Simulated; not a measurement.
# MoGe (quintet): PBE, BLYP, r2SCAN, B97M-V, PBE0 over vertical spin and charge gaps, def2-QZVPP

Aim: run MoGe (quintet) with these functionals over vertical spin and charge gaps, and hold them against the top wave-function level at the same points.

Method: def2-QZVPP, all electrons in the functionals; program: unnamed code, Gaussian basis.

The runs, in order: PBE, BLYP, r2SCAN, B97M-V, PBE0, at charge 0, quintet; charge 0, triplet; charge 0, septet; charge 1, quartet; charge 1, sextet.

10 further runs of the same task are left out: 10 set aside as unsound or not needed.

### 1 The geometry

The geometry is a PBE0/def2-TZVP stationary point (not a proven minimum). No spin-orbit coupling is included. Elements past krypton take def2 core potentials. The filled d shell of Ge may be among the frozen orbitals whatever the setting's name suggests; the logs give the count.

2 atoms, charge 0, spin multiplicity 5.

Atoms are counted from 1 here; the program's logs count them from 0.

Bond lengths: Mo1–Ge2 2.455 Å.

Geometry (Å):

```xyz
2
charge 0, multiplicity 5
Mo    0.00000    0.00000    0.00000
Ge    0.00000    0.00000    2.45520
```

No dispersion term is added; B97M-V holds VV10 nonlocal correlation.

The geometry shown and the zero of energy belong to the point charge 0, quintet. The yardstick, RCCSD(T), and other wave-function levels (R restricted, U unrestricted, valence and pair active spaces) come from earlier runs.

### 2 PBE, charge 0, quintet

The input, in.yaml:

```yaml
crystal:
  periodic: [false, false, false]
  atoms:
    - {symbol: Mo, position_ang: [0.000000, 0.000000, 0.000000]}
    - {symbol: Ge, position_ang: [0.000000, 0.000000, 2.455200]}
basis:
  gaussian: {orbitals: "def2-QZVPP.json"}
magnetization: {spin_polarized: true, initial_magnetization: 4}
hamiltonian: {xc: {name: PBE}}
output: {orbitals: {seedname: orbitals}}
```

Command:

```sh
> dft run in.yaml --threads 2 --pin off --events-out ev --progress --plain --max-ram 23808MiB --backend cuda --devices 0, --max-vram 18GiB
```

Log:

```text
Functional definition: PBE
  name "PBE"
  cite "Perdew, Burke & Ernzerhof, Phys. Rev. Lett. 77, 3865 (1996) doi:10.1103/PhysRevLett.77.3865"
  parent pbe
  parameter kappa = 0.804
  parameter beta = 0.06672455060314922
  exchange = pbe_x(kappa = kappa, mu = beta*pi^2/3)
  correlation = pbe_c(beta = beta)
885 factors; their error is unknown
mean field evaluation 1: about -58351.9065 eV, gradient 5.0e1 eV
mean field evaluation 2: about -58212.8371 eV, gradient 1.1e2 eV
mean field evaluation 4: about -58363.6234 eV, gradient 1.2e1 eV
mean field evaluation 8: about -58364.6913 eV, gradient 5.9e-1 eV
mean field evaluation 16: about -58364.6923 eV, gradient 1.7e-3 eV
mean field evaluation 32: about -58360.9597 eV, gradient 1.6e1 eV
mean field evaluation 64: about -58362.7561 eV, gradient 9.0e-5 eV
mean field evaluation 96: about -58362.7943 eV, gradient 1.3e0 eV
mean field evaluation 128: about -58360.9705 eV, gradient 1.3e1 eV
mean field evaluation 160: about -58364.3367 eV, gradient 2.0e-1 eV
mean field -58364.69230371 eV, -2144.8628811520 hartree, gradient 5.6e-6 eV, S^2 6.347752; 11 other end points of the search recorded, 0 dependent functions left out
reference -58364.69234271 eV, -2144.8628825853 hartree; 25, 21 occupied and 145, 149 virtual orbitals, 885 factors
Total energy: -58364.69234271 eV, -2144.8628825853 hartree
```

Run time: 5.5 s. Hardware: 1 × H100 (card shared with other runs) with 2 threads of AMD EPYC 7R13, shared host; peak host memory 0.87 GiB.

From the report: ⟨S²⟩ of the determinant 6.348 (pure quintet: 6.00).

### 3 PBE, charge 0, triplet

in.yaml, as its differences from that of step 2:

```diff
@@ -7,3 +7,3 @@
   gaussian: {orbitals: "def2-QZVPP.json"}
-magnetization: {spin_polarized: true, initial_magnetization: 4}
+magnetization: {spin_polarized: true, initial_magnetization: 2}
 hamiltonian: {xc: {name: PBE}}
```

Launched as before.

Log (excerpt; [...] marks lines left out):

```text
Functional definition: PBE
  name "PBE"
  cite "Perdew, Burke & Ernzerhof, Phys. Rev. Lett. 77, 3865 (1996) doi:10.1103/PhysRevLett.77.3865"
  parent pbe
[...]
885 factors; their error is unknown
[...]
mean field -58364.12016493 eV, -2144.8418554396 hartree, gradient 3.0e-6 eV, S^2 3.050264; 25 other end points of the search recorded, 0 dependent functions left out
reference -58364.12020333 eV, -2144.8418568508 hartree; 24, 22 occupied and 146, 148 virtual orbitals, 885 factors
Total energy: -58364.12020333 eV, -2144.8418568508 hartree
```

Wall time 11 s (1 × H100 (card shared with other runs) with 2 threads of AMD EPYC 7R13, shared host); peak host memory 0.87 GiB.

From the report: ⟨S²⟩ of the determinant 3.050 (pure triplet: 2.00). The determinant is far from a pure spin state, so its energy mixes those of several spin states (harmless only where they are near-degenerate, as at dissociation).

From charge 0, quintet: +55.2 kJ/mol.

### 4 PBE, charge 0, septet

in.yaml, as its differences from that of step 3:

```diff
@@ -7,3 +7,3 @@
   gaussian: {orbitals: "def2-QZVPP.json"}
-magnetization: {spin_polarized: true, initial_magnetization: 2}
+magnetization: {spin_polarized: true, initial_magnetization: 6}
 hamiltonian: {xc: {name: PBE}}
```

Same command.

Log (excerpt; [...] marks lines left out):

```text
Functional definition: PBE
  name "PBE"
  cite "Perdew, Burke & Ernzerhof, Phys. Rev. Lett. 77, 3865 (1996) doi:10.1103/PhysRevLett.77.3865"
  parent pbe
[...]
885 factors; their error is unknown
[...]
mean field -58363.88410138 eV, -2144.8331802642 hartree, gradient 2.8e-6 eV, S^2 12.028813; 11 other end points of the search recorded, 0 dependent functions left out
reference -58363.88414600 eV, -2144.8331819039 hartree; 26, 20 occupied and 144, 150 virtual orbitals, 885 factors
Total energy: -58363.88414600 eV, -2144.8331819039 hartree
```

Run time: 5.5 s. Hardware: 1 × H100 (card shared with other runs) with 2 threads of AMD EPYC 7R13, shared host; peak host memory 0.84 GiB.

From the report: ⟨S²⟩ of the determinant 12.029 (pure septet: 12.00).

From charge 0, quintet: +78.0 kJ/mol.

### 5 PBE, charge 1, quartet

in.yaml, as its differences from that of step 4:

```diff
@@ -7,3 +7,4 @@
   gaussian: {orbitals: "def2-QZVPP.json"}
-magnetization: {spin_polarized: true, initial_magnetization: 6}
+total_charge: 1
+magnetization: {spin_polarized: true, initial_magnetization: 3}
 hamiltonian: {xc: {name: PBE}}
```

The command is unchanged.

Log (excerpt; [...] marks lines left out):

```text
Functional definition: PBE
  name "PBE"
  cite "Perdew, Burke & Ernzerhof, Phys. Rev. Lett. 77, 3865 (1996) doi:10.1103/PhysRevLett.77.3865"
  parent pbe
[...]
885 factors; their error is unknown
[...]
mean field -58357.28508613 eV, -2144.5906709266 hartree, gradient 8.3e-6 eV, S^2 4.253587; 23 other end points of the search recorded, 0 dependent functions left out
reference -58357.28512267 eV, -2144.5906722696 hartree; 24, 21 occupied and 146, 149 virtual orbitals, 885 factors
Total energy: -58357.28512267 eV, -2144.5906722696 hartree
```

Run time: 8.5 s. Hardware: 1 × H100 (card shared with other runs) with 2 threads of AMD EPYC 7R13, shared host; peak host memory 0.85 GiB.

From the report: ⟨S²⟩ of the determinant 4.254 (pure quartet: 3.75). The determinant is far from a pure spin state, so its energy mixes those of several spin states (harmless only where they are near-degenerate, as at dissociation).

From charge 0, quintet: +714.7 kJ/mol.

### 6 PBE, charge 1, sextet

in.yaml, as its differences from that of step 5:

```diff
@@ -8,3 +8,3 @@
 total_charge: 1
-magnetization: {spin_polarized: true, initial_magnetization: 3}
+magnetization: {spin_polarized: true, initial_magnetization: 5}
 hamiltonian: {xc: {name: PBE}}
```

Same command.

Log (excerpt; [...] marks lines left out):

```text
Functional definition: PBE
  name "PBE"
  cite "Perdew, Burke & Ernzerhof, Phys. Rev. Lett. 77, 3865 (1996) doi:10.1103/PhysRevLett.77.3865"
  parent pbe
[...]
885 factors; their error is unknown
[...]
mean field -58357.62037882 eV, -2144.6029927059 hartree, gradient 1.0e-5 eV, S^2 8.768594; 10 other end points of the search recorded, 0 dependent functions left out
reference -58357.62042193 eV, -2144.6029942899 hartree; 25, 20 occupied and 145, 150 virtual orbitals, 885 factors
Total energy: -58357.62042193 eV, -2144.6029942899 hartree
```

It took 4.4 s on 1 × H100 (card shared with other runs) with 2 threads of AMD EPYC 7R13, shared host; peak host memory 0.84 GiB.

From the report: ⟨S²⟩ of the determinant 8.769 (pure sextet: 8.75).

From charge 0, quintet: +682.3 kJ/mol.

### 7 BLYP, charge 0, quintet

The input, in.yaml:

```yaml
crystal:
  periodic: [false, false, false]
  atoms:
    - {symbol: Mo, position_ang: [0.000000, 0.000000, 0.000000]}
    - {symbol: Ge, position_ang: [0.000000, 0.000000, 2.455200]}
basis:
  gaussian: {orbitals: "def2-QZVPP.json"}
magnetization: {spin_polarized: true, initial_magnetization: 4}
hamiltonian: {xc: {name: BLYP}}
```

The command is unchanged.

Log (excerpt; [...] marks lines left out):

```text
Functional definition: BLYP
  name "BLYP"
  cite "Becke, Phys. Rev. A 38, 3098 (1988) doi:10.1103/PhysRevA.38.3098"
  cite "Lee, Yang & Parr, Phys. Rev. B 37, 785 (1988) doi:10.1103/PhysRevB.37.785"
[...]
885 factors; their error is unknown
[...]
mean field -58373.65401347 eV, -2145.1922179112 hartree, gradient 1.6e-5 eV, S^2 6.231846; 10 other end points of the search recorded, 0 dependent functions left out
reference -58373.65426172 eV, -2145.1922270342 hartree; 25, 21 occupied and 145, 149 virtual orbitals, 885 factors
Total energy: -58373.65426172 eV, -2145.1922270342 hartree
```

It took 5 s on 1 × H100 (card shared with other runs) with 2 threads of AMD EPYC 7R13, shared host; peak host memory 0.86 GiB.

From the report: ⟨S²⟩ of the determinant 6.232 (pure quintet: 6.00).

### 8 BLYP, charge 0, triplet

in.yaml, as its differences from that of step 7:

```diff
@@ -7,3 +7,3 @@
   gaussian: {orbitals: "def2-QZVPP.json"}
-magnetization: {spin_polarized: true, initial_magnetization: 4}
+magnetization: {spin_polarized: true, initial_magnetization: 2}
 hamiltonian: {xc: {name: BLYP}}
```

Same command.

Log (excerpt; [...] marks lines left out):

```text
Functional definition: BLYP
  name "BLYP"
  cite "Becke, Phys. Rev. A 38, 3098 (1988) doi:10.1103/PhysRevA.38.3098"
  cite "Lee, Yang & Parr, Phys. Rev. B 37, 785 (1988) doi:10.1103/PhysRevB.37.785"
[...]
885 factors; their error is unknown
[...]
mean field -58373.23180498 eV, -2145.1767020356 hartree, gradient 1.9e-6 eV, S^2 2.862980; 24 other end points of the search recorded, 0 dependent functions left out
reference -58373.23205217 eV, -2145.1767111195 hartree; 24, 22 occupied and 146, 148 virtual orbitals, 885 factors
Total energy: -58373.23205217 eV, -2145.1767111195 hartree
```

Run time: 9 s. Hardware: 1 × H100 (card shared with other runs) with 2 threads of AMD EPYC 7R13, shared host; peak host memory 0.87 GiB.

From the report: ⟨S²⟩ of the determinant 2.863 (pure triplet: 2.00). The determinant is far from a pure spin state, so its energy mixes those of several spin states (harmless only where they are near-degenerate, as at dissociation).

From charge 0, quintet: +40.7 kJ/mol.

### 9 BLYP, charge 0, septet

in.yaml, as its differences from that of step 8:

```diff
@@ -7,3 +7,3 @@
   gaussian: {orbitals: "def2-QZVPP.json"}
-magnetization: {spin_polarized: true, initial_magnetization: 2}
+magnetization: {spin_polarized: true, initial_magnetization: 6}
 hamiltonian: {xc: {name: BLYP}}
```

Launched as before.

Log (excerpt; [...] marks lines left out):

```text
Functional definition: BLYP
  name "BLYP"
  cite "Becke, Phys. Rev. A 38, 3098 (1988) doi:10.1103/PhysRevA.38.3098"
  cite "Lee, Yang & Parr, Phys. Rev. B 37, 785 (1988) doi:10.1103/PhysRevB.37.785"
[...]
885 factors; their error is unknown
[...]
mean field -58372.69562635 eV, -2145.1569978341 hartree, gradient 4.6e-6 eV, S^2 12.016345; 11 other end points of the search recorded, 0 dependent functions left out
reference -58372.69587873 eV, -2145.1570071091 hartree; 26, 20 occupied and 144, 150 virtual orbitals, 885 factors
Total energy: -58372.69587873 eV, -2145.1570071091 hartree
```

It took 6.5 s on 1 × H100 (card shared with other runs) with 2 threads of AMD EPYC 7R13, shared host; peak host memory 0.84 GiB.

From the report: ⟨S²⟩ of the determinant 12.016 (pure septet: 12.00).

From charge 0, quintet: +92.5 kJ/mol.

### 10 BLYP, charge 1, quartet

in.yaml, as its differences from that of step 9:

```diff
@@ -7,3 +7,4 @@
   gaussian: {orbitals: "def2-QZVPP.json"}
-magnetization: {spin_polarized: true, initial_magnetization: 6}
+total_charge: 1
+magnetization: {spin_polarized: true, initial_magnetization: 3}
 hamiltonian: {xc: {name: BLYP}}
```

Same command.

Log (excerpt; [...] marks lines left out):

```text
Functional definition: BLYP
  name "BLYP"
  cite "Becke, Phys. Rev. A 38, 3098 (1988) doi:10.1103/PhysRevA.38.3098"
  cite "Lee, Yang & Parr, Phys. Rev. B 37, 785 (1988) doi:10.1103/PhysRevB.37.785"
[...]
885 factors; their error is unknown
[...]
mean field -58366.44417125 eV, -2144.9272610968 hartree, gradient 4.5e-6 eV, S^2 4.148771; 12 other end points of the search recorded, 0 dependent functions left out
reference -58366.44442760 eV, -2144.9272705175 hartree; 24, 21 occupied and 146, 149 virtual orbitals, 885 factors
Total energy: -58366.44442760 eV, -2144.9272705175 hartree
```

Wall time 4.5 s (1 × H100 (card shared with other runs) with 2 threads of AMD EPYC 7R13, shared host); peak host memory 0.83 GiB.

From the report: ⟨S²⟩ of the determinant 4.149 (pure quartet: 3.75).

From charge 0, quintet: +695.6 kJ/mol.

### 11 BLYP, charge 1, sextet

in.yaml, as its differences from that of step 10:

```diff
@@ -8,3 +8,3 @@
 total_charge: 1
-magnetization: {spin_polarized: true, initial_magnetization: 3}
+magnetization: {spin_polarized: true, initial_magnetization: 5}
 hamiltonian: {xc: {name: BLYP}}
```

Same command.

Log (excerpt; [...] marks lines left out):

```text
Functional definition: BLYP
  name "BLYP"
  cite "Becke, Phys. Rev. A 38, 3098 (1988) doi:10.1103/PhysRevA.38.3098"
  cite "Lee, Yang & Parr, Phys. Rev. B 37, 785 (1988) doi:10.1103/PhysRevB.37.785"
[...]
885 factors; their error is unknown
[...]
mean field -58366.64001472 eV, -2144.9344582114 hartree, gradient 6.8e-6 eV, S^2 8.761529; 8 other end points of the search recorded, 0 dependent functions left out
reference -58366.64027967 eV, -2144.9344679481 hartree; 25, 20 occupied and 145, 150 virtual orbitals, 885 factors
Total energy: -58366.64027967 eV, -2144.9344679481 hartree
```

Run time: 3.9 s. Hardware: 1 × H100 (card shared with other runs) with 2 threads of AMD EPYC 7R13, shared host; peak host memory 0.84 GiB.

From the report: ⟨S²⟩ of the determinant 8.762 (pure sextet: 8.75).

From charge 0, quintet: +676.7 kJ/mol.

### 12 r2SCAN, charge 0, quintet

The input, in.yaml:

```yaml
crystal:
  periodic: [false, false, false]
  atoms:
    - {symbol: Mo, position_ang: [0.000000, 0.000000, 0.000000]}
    - {symbol: Ge, position_ang: [0.000000, 0.000000, 2.455200]}
basis:
  gaussian: {orbitals: "def2-QZVPP.json"}
magnetization: {spin_polarized: true, initial_magnetization: 4}
hamiltonian: {xc: {name: r2SCAN}}
```

Same command.

Log (excerpt; [...] marks lines left out):

```text
Functional definition: r2SCAN
  name "r2SCAN"
  cite "Furness, Kaplan, Ning, Perdew & Sun, J. Phys. Chem. Lett. 11, 8208 (2020) doi:10.1021/acs.jpclett.0c02405"
  cite "Furness, Kaplan, Ning, Perdew & Sun, J. Phys. Chem. Lett. 11, 9248 (2020) doi:10.1021/acs.jpclett.0c03077"
  parent r2scan
[...]
885 factors; their error is unknown
[...]
mean field -58373.17964494 eV, -2145.1747851894 hartree, gradient 3.1e-6 eV, S^2 6.651616; 19 other end points of the search recorded, 0 dependent functions left out
reference -58373.17966688 eV, -2145.1747859954 hartree; 25, 21 occupied and 145, 149 virtual orbitals, 885 factors
Total energy: -58373.17966688 eV, -2145.1747859954 hartree
```

Run time: 13 s. Hardware: 1 × H100 (card shared with other runs) with 2 threads of AMD EPYC 7R13, shared host; peak host memory 0.89 GiB.

From the report: ⟨S²⟩ of the determinant 6.652 (pure quintet: 6.00). The determinant is far from a pure spin state, so its energy mixes those of several spin states (harmless only where they are near-degenerate, as at dissociation).

### 13 r2SCAN, charge 0, triplet

in.yaml, as its differences from that of step 12:

```diff
@@ -7,3 +7,3 @@
   gaussian: {orbitals: "def2-QZVPP.json"}
-magnetization: {spin_polarized: true, initial_magnetization: 4}
+magnetization: {spin_polarized: true, initial_magnetization: 2}
 hamiltonian: {xc: {name: r2SCAN}}
```

Same command.

Log (excerpt; [...] marks lines left out):

```text
Functional definition: r2SCAN
  name "r2SCAN"
  cite "Furness, Kaplan, Ning, Perdew & Sun, J. Phys. Chem. Lett. 11, 8208 (2020) doi:10.1021/acs.jpclett.0c02405"
  cite "Furness, Kaplan, Ning, Perdew & Sun, J. Phys. Chem. Lett. 11, 9248 (2020) doi:10.1021/acs.jpclett.0c03077"
  parent r2scan
[...]
885 factors; their error is unknown
[...]
mean field -58372.51600788 eV, -2145.1503969773 hartree, gradient 4.1e-6 eV, S^2 4.112729; 17 other end points of the search recorded, 0 dependent functions left out
reference -58372.51602835 eV, -2145.1503977295 hartree; 24, 22 occupied and 146, 148 virtual orbitals, 885 factors
Total energy: -58372.51602835 eV, -2145.1503977295 hartree
```

It took 14 s on 1 × H100 (card shared with other runs) with 2 threads of AMD EPYC 7R13, shared host; peak host memory 0.9 GiB.

From the report: ⟨S²⟩ of the determinant 4.113 (pure triplet: 2.00). The determinant is far from a pure spin state, so its energy mixes those of several spin states (harmless only where they are near-degenerate, as at dissociation).

From charge 0, quintet: +64.0 kJ/mol.

### 14 r2SCAN, charge 0, septet

in.yaml, as its differences from that of step 13:

```diff
@@ -7,3 +7,3 @@
   gaussian: {orbitals: "def2-QZVPP.json"}
-magnetization: {spin_polarized: true, initial_magnetization: 2}
+magnetization: {spin_polarized: true, initial_magnetization: 6}
 hamiltonian: {xc: {name: r2SCAN}}
```

Launched as before.

Log (excerpt; [...] marks lines left out):

```text
Functional definition: r2SCAN
  name "r2SCAN"
  cite "Furness, Kaplan, Ning, Perdew & Sun, J. Phys. Chem. Lett. 11, 8208 (2020) doi:10.1021/acs.jpclett.0c02405"
  cite "Furness, Kaplan, Ning, Perdew & Sun, J. Phys. Chem. Lett. 11, 9248 (2020) doi:10.1021/acs.jpclett.0c03077"
  parent r2scan
[...]
885 factors; their error is unknown
[...]
mean field -58372.53910283 eV, -2145.1512457011 hartree, gradient 6.6e-6 eV, S^2 12.096796; 16 other end points of the search recorded, 0 dependent functions left out
reference -58372.53912634 eV, -2145.1512465649 hartree; 26, 20 occupied and 144, 150 virtual orbitals, 885 factors
Total energy: -58372.53912634 eV, -2145.1512465649 hartree
```

It took 9 s on 1 × H100 (card shared with other runs) with 2 threads of AMD EPYC 7R13, shared host; peak host memory 0.88 GiB.

From the report: ⟨S²⟩ of the determinant 12.097 (pure septet: 12.00).

From charge 0, quintet: +61.8 kJ/mol.

### 15 r2SCAN, charge 1, quartet

in.yaml, as its differences from that of step 14:

```diff
@@ -7,3 +7,4 @@
   gaussian: {orbitals: "def2-QZVPP.json"}
-magnetization: {spin_polarized: true, initial_magnetization: 6}
+total_charge: 1
+magnetization: {spin_polarized: true, initial_magnetization: 3}
 hamiltonian: {xc: {name: r2SCAN}}
```

Launched as before.

Log (excerpt; [...] marks lines left out):

```text
Functional definition: r2SCAN
  name "r2SCAN"
  cite "Furness, Kaplan, Ning, Perdew & Sun, J. Phys. Chem. Lett. 11, 8208 (2020) doi:10.1021/acs.jpclett.0c02405"
  cite "Furness, Kaplan, Ning, Perdew & Sun, J. Phys. Chem. Lett. 11, 9248 (2020) doi:10.1021/acs.jpclett.0c03077"
  parent r2scan
[...]
885 factors; their error is unknown
[...]
mean field -58365.65485059 eV, -2144.8982540975 hartree, gradient 9.3e-6 eV, S^2 4.693016; 26 other end points of the search recorded, 0 dependent functions left out
reference -58365.65486758 eV, -2144.8982547219 hartree; 24, 21 occupied and 146, 149 virtual orbitals, 885 factors
Total energy: -58365.65486758 eV, -2144.8982547219 hartree
```

Wall time 12 s (1 × H100 (card shared with other runs) with 2 threads of AMD EPYC 7R13, shared host); peak host memory 0.89 GiB.

From the report: ⟨S²⟩ of the determinant 4.693 (pure quartet: 3.75). The determinant is far from a pure spin state, so its energy mixes those of several spin states (harmless only where they are near-degenerate, as at dissociation).

From charge 0, quintet: +726.0 kJ/mol.

### 16 r2SCAN, charge 1, sextet

in.yaml, as its differences from that of step 15:

```diff
@@ -8,3 +8,3 @@
 total_charge: 1
-magnetization: {spin_polarized: true, initial_magnetization: 3}
+magnetization: {spin_polarized: true, initial_magnetization: 5}
 hamiltonian: {xc: {name: r2SCAN}}
```

Same command.

Log (excerpt; [...] marks lines left out):

```text
Functional definition: r2SCAN
  name "r2SCAN"
  cite "Furness, Kaplan, Ning, Perdew & Sun, J. Phys. Chem. Lett. 11, 8208 (2020) doi:10.1021/acs.jpclett.0c02405"
  cite "Furness, Kaplan, Ning, Perdew & Sun, J. Phys. Chem. Lett. 11, 9248 (2020) doi:10.1021/acs.jpclett.0c03077"
  parent r2scan
[...]
885 factors; their error is unknown
[...]
mean field -58366.12306900 eV, -2144.9154608066 hartree, gradient 9.1e-6 eV, S^2 8.830026; 14 other end points of the search recorded, 0 dependent functions left out
reference -58366.12308829 eV, -2144.9154615156 hartree; 25, 20 occupied and 145, 150 virtual orbitals, 885 factors
Total energy: -58366.12308829 eV, -2144.9154615156 hartree
```

It took 8.5 s on 1 × H100 (card shared with other runs) with 2 threads of AMD EPYC 7R13, shared host; peak host memory 0.89 GiB.

From the report: ⟨S²⟩ of the determinant 8.830 (pure sextet: 8.75).

From charge 0, quintet: +680.9 kJ/mol.

(Continued in part 2 of 2.)
